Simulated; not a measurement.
# Ge2H3 (doublet): correlated methods under varied settings at distance Ge1–H3 = 1.897 Å

Aim: run Ge2H3 (doublet) at one geometry under a spread of methods and options, and see what each costs and gives.

The runs use an electronic-structure code, Gaussian basis; the settings change from run to run.

25 further runs of the same task are left out: 1 for a known fault of the program, 1 for a mislabelled method, 15 that didn't finish, 8 set aside as unsound or not needed.

## (1) The system

The geometry derives from a PBE0/def2-TZVP stationary point (not a proven minimum). One bond is set to the value named and the two fragments are kept rigid. No spin-orbit coupling is included. The filled d shell of Ge may be among the frozen orbitals whatever the setting's name suggests; the logs give the count.

5 atoms, charge 0, spin multiplicity 2.

Atoms are counted from 1 here; the program's logs count them from 0.

Bond lengths: Ge1–Ge2 2.405 Å, Ge1–H3 1.897 Å, Ge1–H4 1.548 Å, Ge2–H5 1.595 Å. Angles: Ge2–Ge1–H3 130.0°, Ge2–Ge1–H4 123.8°, H3–Ge1–H4 106.2°, Ge1–Ge2–H5 87.5°.

## (2) CISD/aug-cc-pVDZ

File in.yaml:

```yaml
crystal:
  periodic: [false, false, false]
  atoms:
    - {symbol: Ge, position_ang: [0.000000, 0.011337, 1.179751]}
    - {symbol: Ge, position_ang: [0.000000, -0.036186, -1.224850]}
    - {symbol: H, position_ang: [0.000000, 1.489247, 2.369033]}
    - {symbol: H, position_ang: [0.000000, -1.257089, 2.067127]}
    - {symbol: H, position_ang: [0.000000, 1.558676, -1.185949]}
basis:
  gaussian: {orbitals: aug-cc-pVDZ}
magnetization: {spin_polarized: false, initial_magnetization: 1}
correlation: {active_space: {ras: {orbitals: [5, 1, 65], electrons: 11, max_holes: 2, max_particles: 2}, fixed_orbitals: true}}
accuracy: high
```

Run with:

```console
> dft run in.yaml --threads 1 --pin off --events-out ev --progress --plain --max-ram 2393MiB
```

The log of the run:

```text
Functional definition: HF
  name "HF"
  cite "Fock, Z. Phys. 61, 126 (1930) doi:10.1007/BF01340294"
  parent pbe
  exchange = exact_x
  correlation = 0
1974 factors; integrals over basis functions are off by at most 4.6e-9 eV
mean field evaluation 1: about -112990.0625 eV, gradient 9.2e0 eV
mean field evaluation 2: about -112990.0685 eV, gradient 9.3e0 eV
mean field evaluation 4: about -112990.7689 eV, gradient 1.1e0 eV
mean field evaluation 8: about -112990.7882 eV, gradient 1.0e-2 eV
mean field -112990.78823075 eV, -4152.3348795730 hartree, gradient 1.2e-8 eV, S^2 0.750000; 0 other end points of the search recorded, 0 dependent functions left out
reference -112990.78823075 eV, -4152.3348795730 hartree; 34, 33 occupied and 65, 66 virtual orbitals, 1974 factors
state -112996.13332534 eV, -4152.5313081760 hartree
Total energy: -112996.13332534 eV, -4152.5313081760 hartree
```

Wall time 14 s (1 thread of AMD EPYC 9R14, shared host); peak memory 0.39 GiB.

From the report: 155,450 determinants.

## (3) CASSCF(7,5)/cc-pVDZ

in.yaml: that of step 2 with these lines changed.

```diff
@@ -9,5 +9,4 @@
 basis:
-  gaussian: {orbitals: aug-cc-pVDZ}
+  gaussian: {orbitals: cc-pVDZ}
 magnetization: {spin_polarized: false, initial_magnetization: 1}
-correlation: {active_space: {ras: {orbitals: [5, 1, 65], electrons: 11, max_holes: 2, max_particles: 2}, fixed_orbitals: true}}
-accuracy: high
+correlation: {active_space: {window: {electrons: 7, orbitals: 5}}}
```

The command is unchanged.

The log of the run:

```text
Functional definition: HF
  name "HF"
  cite "Fock, Z. Phys. 61, 126 (1930) doi:10.1007/BF01340294"
  parent pbe
  exchange = exact_x
  correlation = 0
786 factors; integrals over basis functions are off by at most 1.2e-3 eV
mean field evaluation 1: about -112990.0794 eV, gradient 9.3e0 eV
mean field evaluation 2: about -112990.0831 eV, gradient 9.3e0 eV
mean field evaluation 4: about -112990.6876 eV, gradient 1.1e0 eV
mean field evaluation 8: about -112990.7103 eV, gradient 1.1e-2 eV
mean field -112990.71030253 eV, -4152.3320157638 hartree, gradient 2.4e-6 eV, S^2 0.750000; 0 other end points of the search recorded, 0 dependent functions left out
reference -112990.71030253 eV, -4152.3320157638 hartree; 34, 33 occupied and 35, 36 virtual orbitals, 786 factors
state -112991.32880725 eV, -4152.3547453931 hartree
Total energy: -112991.32880725 eV, -4152.3547453931 hartree
```

Wall time 6 s (1 thread of AMD EPYC 9R14, shared host).

From the report: 50 determinants; active occupations 2.00, 2.00, 1.94, 1.00, 0.06.

## (4) BCCD(T)/cc-pVDZ

in.yaml: that of step 3 with these lines changed.

```diff
@@ -10,3 +10,5 @@
   gaussian: {orbitals: cc-pVDZ}
-magnetization: {spin_polarized: false, initial_magnetization: 1}
-correlation: {active_space: {window: {electrons: 7, orbitals: 5}}}
+magnetization: {spin_polarized: true, initial_magnetization: 1}
+hamiltonian: {xc: {name: PBE0}}
+correlation: {method: bccd_t, electrons: outside_noble_gas, diis_vectors: 4}
+accuracy: high
```

Same command.

The log of the run:

```text
Functional definition: PBE0
  name "PBE0"
  cite "Adamo & Barone, J. Chem. Phys. 110, 6158 (1999) doi:10.1063/1.478522"
  cite "Perdew, Burke & Ernzerhof, Phys. Rev. Lett. 77, 3865 (1996) doi:10.1103/PhysRevLett.77.3865"
  parent pbe
  parameter a = 0.25
  parameter kappa = 0.804
  parameter beta = 0.06672455060314922
  exchange = (1 - a)*pbe_x(kappa = kappa, mu = beta*pi^2/3) + a*exact_x
  correlation = pbe_c(beta = beta)
1474 factors; integrals over basis functions are off by at most 4.4e-9 eV
mean field evaluation 1: about -113066.7284 eV, gradient 6.1e0 eV
mean field evaluation 2: about -113066.7685 eV, gradient 6.0e0 eV
mean field evaluation 4: about -113067.0469 eV, gradient 1.0e0 eV
mean field evaluation 8: about -113067.0589 eV, gradient 6.1e-2 eV
mean field evaluation 16: about -113067.0590 eV, gradient 3.6e-4 eV
mean field evaluation 32: about -113066.8752 eV, gradient 1.5e0 eV
mean field -113067.05901665 eV, -4155.1377792566 hartree, gradient 2.7e-8 eV, S^2 0.753712; 2 other end points of the search recorded, 0 dependent functions left out
28 core orbitals not correlated: weight in the atoms' cores, before any rotation towards them, 0.999 or more for the frozen orbitals, at most 0.000 for the correlated occupied ones
reference -112990.18104507 eV, -4152.3125659110 hartree; 6, 5 occupied and 35, 36 virtual orbitals, 1474 factors
second order -4.76914184 eV of doubles, -0.23652606 eV of singles
cycle   1  -5.62816724 eV  change   -6.3e-1 eV  update   7.2e-2
cycle   2  -5.87327150 eV  change   -2.5e-1 eV  update   2.7e-2
cycle   3  -5.91530863 eV  change   -4.2e-2 eV  update   9.6e-3
cycle   4  -5.91717004 eV  change   -1.9e-3 eV  update   4.1e-3
cycle   5  -5.91674703 eV  change    4.2e-4 eV  update   2.2e-3
cycle   6  -5.91626444 eV  change    4.8e-4 eV  update   1.3e-3
cycle   7  -5.91640026 eV  change   -1.4e-4 eV  update   6.7e-4
cycle   8  -5.91669840 eV  change   -3.0e-4 eV  update   2.7e-4
cycle   9  -5.91689105 eV  change   -1.9e-4 eV  update   1.3e-4
cycle  10  -5.91692567 eV  change   -3.5e-5 eV  update   5.5e-5
cycle  11  -5.91693463 eV  change   -9.0e-6 eV  update   2.8e-5
cycle  12  -5.91693433 eV  change    3.0e-7 eV  update   1.3e-5
cycle  13  -5.91693102 eV  change    3.3e-6 eV  update   7.4e-6
cycle  14  -5.91693058 eV  change    4.4e-7 eV  update   4.2e-6
cycle  15  -5.91693029 eV  change    2.8e-7 eV  update   2.4e-6
cycle  16  -5.91693065 eV  change   -3.6e-7 eV  update   1.4e-6
cycle  17  -5.91693068 eV  change   -2.6e-8 eV  update   7.5e-7
cycle  18  -5.91693077 eV  change   -9.2e-8 eV  update   3.5e-7
cycle  19  -5.91693079 eV  change   -2.5e-8 eV  update   1.9e-7
cycle  20  -5.91693081 eV  change   -2.0e-8 eV  update   1.0e-7
cycle  21  -5.91693084 eV  change   -2.6e-8 eV  update   6.1e-8
cycle  22  -5.91693082 eV  change    1.8e-8 eV  update   4.0e-8
cycle  23  -5.91693080 eV  change    2.5e-8 eV  update   3.0e-8
cycle  24  -5.91693079 eV  change    7.0e-9 eV  update   2.4e-8
cycle  25  -5.91693092 eV  change   -1.3e-7 eV  update   9.2e-8
cycle  26  -5.91693095 eV  change   -2.7e-8 eV  update   3.1e-8
cycle  27  -5.91693096 eV  change   -1.5e-8 eV  update   1.1e-8
cycle  28  -5.91693097 eV  change   -3.4e-9 eV  update   5.4e-9
cycle  29  -5.91693097 eV  change  -9.8e-10 eV  update   2.2e-9
cycle  30  -5.91693097 eV  change  -3.6e-11 eV  update   1.0e-9
perturbative correction -0.19999918 eV, -0.0073498342 hartree
Total energy: -112996.29797522 eV, -4152.5373589477 hartree
```

Wall time 12 s (1 thread of AMD EPYC 9R14, shared host); peak memory 0.35 GiB.

From the report: ⟨S²⟩ of the determinant 0.754 (pure doublet: 0.75); correlation -6.1169 eV; largest double amplitude 0.07.

## (5) CCSD on UHF/def2-SVP

in.yaml: that of step 4 with these lines changed.

```diff
@@ -9,6 +9,7 @@
 basis:
-  gaussian: {orbitals: cc-pVDZ}
+  gaussian: {orbitals: def2-SVP}
 magnetization: {spin_polarized: true, initial_magnetization: 1}
-hamiltonian: {xc: {name: PBE0}}
-correlation: {method: bccd_t, electrons: outside_noble_gas, diis_vectors: 4}
+correlation: {method: ccsd, electrons: outside_noble_gas, diis_vectors: 2}
 accuracy: high
+scf: {lower_state_search: full}
+output: {forces: true}
```

Same command.

The log of the run:

```text
Functional definition: HF
  name "HF"
  cite "Fock, Z. Phys. 61, 126 (1930) doi:10.1007/BF01340294"
  parent pbe
  exchange = exact_x
  correlation = 0
1525 factors; integrals over basis functions are off by at most 8.2e-9 eV
mean field evaluation 1: about -112977.4264 eV, gradient 7.3e0 eV
mean field evaluation 2: about -112977.4441 eV, gradient 7.4e0 eV
mean field evaluation 4: about -112978.1035 eV, gradient 1.6e0 eV
mean field evaluation 8: about -112978.1364 eV, gradient 3.6e-1 eV
mean field evaluation 16: about -112978.1512 eV, gradient 7.4e-7 eV
mean field evaluation 32: about -112978.1512 eV, gradient 1.4e-2 eV
mean field evaluation 64: about -112978.1463 eV, gradient 1.8e-1 eV
mean field evaluation 96: about -112974.5481 eV, gradient 2.4e-1 eV
mean field evaluation 128: about -112974.5504 eV, gradient 1.2e-1 eV
mean field evaluation 160: about -112978.1512 eV, gradient 1.7e-7 eV
mean field evaluation 192: about -112974.5491 eV, gradient 1.8e-1 eV
mean field evaluation 224: about -112974.5054 eV, gradient 6.7e-1 eV
mean field evaluation 256: about -112976.5929 eV, gradient 1.8e-1 eV
mean field evaluation 288: about -112975.6511 eV, gradient 5.2e-3 eV
mean field evaluation 320: about -112976.4000 eV, gradient 2.2e0 eV
mean field evaluation 352: about -112975.6504 eV, gradient 8.4e-2 eV
mean field evaluation 384: about -112975.0646 eV, gradient 1.3e-3 eV
mean field -112978.15123600 eV, -4151.8704785818 hartree, gradient 1.6e-8 eV, S^2 0.765294; 16 other end points of the search recorded, 0 dependent functions left out
determinant -112978.15123600 eV, -4151.8704785818 hartree, with singles and doubles -112983.76416900 eV, -4152.0767500648 hartree
determinant -112976.59478736 eV, -4151.8132801491 hartree, with singles and doubles -112982.35260237 eV, -4152.0248759481 hartree
determinant -112976.43931703 eV, -4151.8075667198 hartree, with singles and doubles -112982.46470463 eV, -4152.0289956300 hartree
determinant -112975.65107103 eV, -4151.7785992137 hartree, with singles and doubles -112980.91522471 eV, -4151.9720532933 hartree
determinant -112975.06463273 eV, -4151.7570480035 hartree, with singles and doubles -112980.98760702 eV, -4151.9747132939 hartree
28 core orbitals not correlated: weight in the atoms' cores, before any rotation towards them, 1.000 or more for the frozen orbitals, at most 0.000 for the correlated occupied ones
reference -112978.15123600 eV, -4151.8704785818 hartree; 6, 5 occupied and 45, 46 virtual orbitals, 1525 factors
second order -4.50211638 eV of doubles, -0.00000000 eV of singles
cycle   1  -5.61281064 eV  change    1.2e-4 eV  update   1.2e-3
cycle   2  -5.61280431 eV  change    6.3e-6 eV  update   8.5e-4
cycle   3  -5.61271540 eV  change    8.9e-5 eV  update   4.1e-4
cycle   4  -5.61272275 eV  change   -7.3e-6 eV  update   1.4e-4
cycle   5  -5.61284035 eV  change   -1.2e-4 eV  update   7.0e-5
cycle   6  -5.61288526 eV  change   -4.5e-5 eV  update   2.6e-5
cycle   7  -5.61290829 eV  change   -2.3e-5 eV  update   1.5e-5
cycle   8  -5.61292129 eV  change   -1.3e-5 eV  update   9.7e-6
cycle   9  -5.61292215 eV  change   -8.6e-7 eV  update   6.0e-6
cycle  10  -5.61291751 eV  change    4.6e-6 eV  update   3.9e-6
cycle  11  -5.61291502 eV  change    2.5e-6 eV  update   2.2e-6
cycle  12  -5.61291391 eV  change    1.1e-6 eV  update   1.1e-6
cycle  13  -5.61291348 eV  change    4.3e-7 eV  update   6.8e-7
cycle  14  -5.61291333 eV  change    1.5e-7 eV  update   4.0e-7
cycle  15  -5.61291345 eV  change   -1.3e-7 eV  update   2.2e-7
cycle  16  -5.61291354 eV  change   -9.0e-8 eV  update   1.5e-7
cycle  17  -5.61291360 eV  change   -6.4e-8 eV  update   1.0e-7
cycle  18  -5.61291363 eV  change   -2.2e-8 eV  update   6.7e-8
cycle  19  -5.61291363 eV  change   -8.6e-9 eV  update   5.5e-8
cycle  20  -5.61291363 eV  change    8.8e-9 eV  update   3.9e-8
cycle  21  -5.61291365 eV  change   -2.7e-8 eV  update   3.3e-8
cycle  22  -5.61291365 eV  change  -8.0e-10 eV  update   2.4e-8
cycle  23  -5.61291369 eV  change   -3.5e-8 eV  update   1.0e-7
cycle  24  -5.61291371 eV  change   -1.9e-8 eV  update   3.6e-8
cycle  25  -5.61291372 eV  change   -9.9e-9 eV  update   1.4e-8
cycle  26  -5.61291372 eV  change   -1.9e-9 eV  update   6.9e-9
cycle  27  -5.61291372 eV  change   -1.4e-9 eV  update   3.6e-9
cycle  28  -5.61291372 eV  change  -1.4e-10 eV  update   2.0e-9
cycle  29  -5.61291372 eV  change  -1.4e-10 eV  update   1.0e-9
the calculation of the forces begins
Total energy: -112983.76414972 eV, -4152.0767493564 hartree
Atom 0 at     0.000000     0.011337     1.179751 Å, force    -0.000000     2.040526     1.917309 eV/Å
Atom 1 at     0.000000    -0.036186    -1.224850 Å, force     0.000000     0.127407    -0.233865 eV/Å
Atom 2 at     0.000000     1.489247     2.369033 Å, force     0.000000    -2.148565    -1.691101 eV/Å
Atom 3 at     0.000000    -1.257089     2.067127 Å, force     0.000000     0.022879     0.094125 eV/Å
Atom 4 at     0.000000     1.558676    -1.185949 Å, force     0.000000    -0.042248    -0.086468 eV/Å
Dipole moment:     0.000000    -0.077110     0.017033 e Å
```

It took 39 s on 1 thread of AMD EPYC 9R14, shared host; peak memory 0.48 GiB.

From the report: ⟨S²⟩ of the determinant 0.765 (pure doublet: 0.75); correlation -5.6129 eV; T1 0.020; largest double amplitude 0.07.

## (6) All runs side by side

Where basis and cores are those of an earlier UCCSDT(Q)/cc-pVDZ run (-112996.6244 eV), and the state is the same kind, the miss against it is given.

| level | correlated | functions | energy (eV) | from UCCSDT(Q) (meV) | time |
| --- | --- | --- | --- | --- | --- |
| CISD/aug-cc-pVDZ | outside noble gas | 99 | -112996.1333 |  | 14 s |
| CASSCF(7,5)/cc-pVDZ |  | 69 | -112991.3288 | 5295.6 | 6 s |
| BCCD(T)/cc-pVDZ (on PBE0 orbitals) | outside noble gas | 69 | -112996.2980 | 326.4 | 12 s |
| CCSD on UHF/def2-SVP | outside noble gas | 79 | -112983.7641 |  | 39 s |

## (7) Summary of results

| quantity | value |
| --- | --- |
| runs | 4 |
| quickest | CASSCF(7,5)/cc-pVDZ, 6 s |
| slowest | CCSD on UHF/def2-SVP, 39 s |

Total energies in different bases, with other cores or another treatment of relativity can't be set against each other. CCSD on UHF/def2-SVP took 6 times as long as CASSCF(7,5)/cc-pVDZ; the jobs differ in more than the method. Hartree-Fock, CASSCF and CASCI lack dynamic correlation by design. Cores frozen from Kohn-Sham orbitals shift the total energy.
